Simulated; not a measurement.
# SiGeCl+ (triplet): one geometry, many settings

Aim: run SiGeCl+ (triplet) at one geometry under a spread of methods and options, and see what each costs and gives.

The runs use an electronic-structure code, Gaussian basis; the settings change from run to run.

17 further runs of the same task are left out: 4 that didn't finish, 13 set aside as unsound or not needed.

### 1 The system

The geometry is a PBE0/def2-TZVP stationary point (not a proven minimum) of the parent state, kept for this charge and spin. No spin-orbit coupling is included. The filled d shell of Ge may be among the frozen orbitals whatever the setting's name suggests; the logs give the count.

3 atoms, charge 1, spin multiplicity 3.

Atoms are counted from 1 here; the program's logs count them from 0.

Bond lengths: Cl1–Ge2 2.423 Å, Cl1–Si3 2.265 Å, Ge2–Si3 2.365 Å. Angles: Ge2–Cl1–Si3 60.5°, Cl1–Ge2–Si3 56.5°, Cl1–Si3–Ge2 63.0°.

### 2 NEVPT2(4,3)/cc-pVDZ

in.yaml

```yaml
crystal:
  periodic: [false, false, false]
  atoms:
    - {symbol: Cl, position_ang: [0.000000, 0.885306, 1.303423]}
    - {symbol: Ge, position_ang: [0.000000, 0.087359, -0.983890]}
    - {symbol: Si, position_ang: [0.000000, -1.343486, 0.899379]}
basis:
  gaussian: {orbitals: cc-pVDZ}
total_charge: 1
magnetization: {spin_polarized: false, initial_magnetization: 2}
hamiltonian: {pseudopotentials: {relativity: none}}
correlation: {method: sc_nevpt2, electrons: outside_noble_gas, active_space: {window: {electrons: 4, orbitals: 3}, states: [{multiplicity: 3, weights: [0.5, 1, 1]}]}}
accuracy: high
scf: {lower_state_search: off}
```

Run with:

```console
$ dft run in.yaml --threads 1 --pin off --events-out ev --progress --plain --max-ram 2393MiB
```

Output:

```text
Functional definition: HF
  name "HF"
  cite "Fock, Z. Phys. 61, 126 (1930) doi:10.1007/BF01340294"
  parent pbe
  exchange = exact_x
  correlation = 0
these checks for a lower state are left out or cut short: stability, starts, cluster_reference, orbital_swaps, neighbouring_geometries, increment
1328 factors; integrals over basis functions are off by at most 4.4e-9 eV
mean field evaluation 1: about -76828.6963 eV, gradient 2.2e1 eV
mean field evaluation 2: about -76828.7124 eV, gradient 2.2e1 eV
mean field evaluation 4: about -76830.6823 eV, gradient 1.6e0 eV
mean field evaluation 8: about -76830.7153 eV, gradient 2.4e-2 eV
mean field evaluation 16: about -76830.7153 eV, gradient 2.0e-8 eV
mean field -76830.71527020 eV, -2823.4767084505 hartree, gradient 2.1e-8 eV, S^2 2.000000; 0 other end points of the search recorded, 0 dependent functions left out
reference -76830.71527020 eV, -2823.4767084505 hartree; 32, 30 occupied and 31, 33 virtual orbitals, 1328 factors
state -76830.53535537 eV, -2823.4700967025 hartree
state -76827.32143262 eV, -2823.3519872199 hartree
state -76826.59007196 eV, -2823.3251102114 hartree
state -76830.53535537 eV, -2823.4700967025 hartree; corrected -76837.93959043 eV, -2823.7421973221 hartree
state -76827.32143262 eV, -2823.3519872199 hartree; corrected -76835.16978793 eV, -2823.6404089578 hartree
state -76826.59007196 eV, -2823.3251102114 hartree; corrected -76834.37664785 eV, -2823.6112615973 hartree
Total energy: -76835.40649240 eV, -2823.6491076865 hartree
Checks for a lower state left out: stability, starts, cluster_reference, orbital_swaps, neighbouring_geometries, increment
```

Run time: 7 s. Hardware: 1 thread of Arm Neoverse V1, shared host.


### 3 BCCD(T) on UHF/cc-pVDZ

in.yaml

```yaml
crystal:
  periodic: [false, false, false]
  atoms:
    - {symbol: Cl, position_ang: [0.000000, 0.885306, 1.303423]}
    - {symbol: Ge, position_ang: [0.000000, 0.087359, -0.983890]}
    - {symbol: Si, position_ang: [0.000000, -1.343486, 0.899379]}
basis:
  gaussian: {orbitals: cc-pVDZ}
total_charge: 1
magnetization: {spin_polarized: true, initial_magnetization: 2}
correlation: {method: bccd_t, electrons: outside_noble_gas}
output: {forces: true}
```

The command is unchanged.

Output, shortened:

```text
Functional definition: HF
  name "HF"
  cite "Fock, Z. Phys. 61, 126 (1930) doi:10.1007/BF01340294"
  parent pbe
[...]
708 factors; integrals over basis functions are off by at most 9.7e-4 eV
[...]
mean field -76830.91150978 eV, -2823.4839201223 hartree, gradient 2.2e-6 eV, S^2 2.051799; 4 other end points of the search recorded, 0 dependent functions left out
determinant -76830.91150978 eV, -2823.4839201223 hartree, with singles and doubles -76838.88862405 eV, -2823.7770736644 hartree
determinant -76828.50123513 eV, -2823.3953441626 hartree, with singles and doubles -76836.76666174 eV, -2823.6990929880 hartree
24 core orbitals not correlated: weight in the atoms' cores, before any rotation towards them, 1.000 or more for the frozen orbitals, at most 0.000 for the correlated occupied ones
reference -76830.91150978 eV, -2823.4839201223 hartree; 8, 6 occupied and 31, 33 virtual orbitals, 708 factors
second order -6.97436859 eV of doubles, -0.00000000 eV of singles
cycle   1  -7.95388152 eV  change    2.3e-2 eV  update   1.4e-2
[...]
cycle  17  -7.95208496 eV  change    2.1e-7 eV  update   1.9e-7
perturbative correction -0.36387238 eV, -0.0133720635 hartree
[...]
Total energy: -76839.22746713 eV, -2823.7895259180 hartree
Atom 0 at     0.000000     0.885306     1.303423 Å, force     0.000000     0.209417     0.412533 eV/Å
Atom 1 at     0.000000     0.087359    -0.983890 Å, force    -0.000000     0.378423    -1.081535 eV/Å
Atom 2 at     0.000000    -1.343486     0.899379 Å, force     0.000000    -0.587840     0.669002 eV/Å
Dipole moment:    -0.000000    -0.478163    -0.086733 e Å
```

Wall time 20 s (1 thread of Arm Neoverse V1, shared host); peak memory 0.25 GiB.

From the report: ⟨S²⟩ of the determinant 2.052 (pure triplet: 2.00); correlation -8.3160 eV; largest double amplitude 0.08.

### 4 CCSD on ROHF/6-31G

in.yaml

```yaml
crystal:
  periodic: [false, false, false]
  atoms:
    - {symbol: Cl, position_ang: [0.000000, 0.885306, 1.303423]}
    - {symbol: Ge, position_ang: [0.000000, 0.087359, -0.983890]}
    - {symbol: Si, position_ang: [0.000000, -1.343486, 0.899379]}
basis:
  gaussian: {orbitals: 6-31G, fitting: {mean_field: def2-universal-jkfit}}
total_charge: 1
magnetization: {spin_polarized: false, initial_magnetization: 2}
correlation: {method: ccsd, electrons: outside_noble_gas, diis_vectors: 12}
```

Same command.

Output, shortened:

```text
Functional definition: HF
  name "HF"
  cite "Fock, Z. Phys. 61, 126 (1930) doi:10.1007/BF01340294"
  parent pbe
[...]
522 factors; integrals over basis functions are off by at most 2.2e-3 eV
[...]
mean field -76819.63418638 eV, -2823.0694861314 hartree, gradient 2.5e-6 eV, S^2 2.000000; 7 other end points of the search recorded, 0 dependent functions left out
[...]
determinant -76819.63418638 eV, -2823.0694861314 hartree, with singles and doubles -76823.61894832 eV, -2823.2159234314 hartree
determinant -76817.42248954 eV, -2822.9882077714 hartree, with singles and doubles -76821.02964285 eV, -2823.1207682107 hartree
determinant -76817.12754281 eV, -2822.9773686793 hartree, with singles and doubles -76820.98789301 eV, -2823.1192339324 hartree
determinant -76816.67812180 eV, -2822.9608527617 hartree, with singles and doubles -76820.78368878 eV, -2823.1117295651 hartree
determinant -76816.36003574 eV, -2822.9491633146 hartree, with singles and doubles -76820.84387763 eV, -2823.1139414646 hartree
24 core orbitals not correlated: weight in the atoms' cores, before any rotation towards them, 0.999 or more for the frozen orbitals, at most 0.001 for the correlated occupied ones
reference -76819.63418638 eV, -2823.0694861314 hartree; 8, 6 occupied and 23, 25 virtual orbitals, 522 factors
second order -3.17139462 eV of doubles, -0.06971029 eV of singles
cycle   1  -3.98563032 eV  change   -8.7e-4 eV  update   4.2e-3
[...]
cycle   9  -3.98920978 eV  change    2.4e-6 eV  update   9.1e-6
Total energy: -76823.62339616 eV, -2823.2160868868 hartree
```

Wall time 11 s (1 thread of Arm Neoverse V1, shared host).

From the report: correlation -3.9892 eV; T1 0.053; largest double amplitude 0.11.

### 5 The runs in one table

Where basis and cores are those of an earlier UCCSDT(Q)/cc-pVDZ run (-76839.3062 eV), and the state is the same kind, the miss against it is given.

```csv
level,correlated,functions,energy (eV),from UCCSDT(Q) (meV),time
"NEVPT2(4,3)/cc-pVDZ (mean of several states)",outside noble gas,63,-76835.4065,,7 s
BCCD(T) on UHF/cc-pVDZ,outside noble gas,63,-76839.2275,78.8,20 s
CCSD on ROHF/6-31G,outside noble gas,55,-76823.6234,,11 s
```

### 6 What came out

| quantity | value |
| --- | --- |
| runs | 3 |
| quickest | NEVPT2(4,3)/cc-pVDZ (mean of several states), 7 s |
| slowest | BCCD(T) on UHF/cc-pVDZ, 20 s |

In words: Total energies in different bases, with other cores or another treatment of relativity can't be set against each other. BCCD(T) on UHF/cc-pVDZ took 3 times as long as NEVPT2(4,3)/cc-pVDZ (mean of several states); the jobs differ in more than the method.
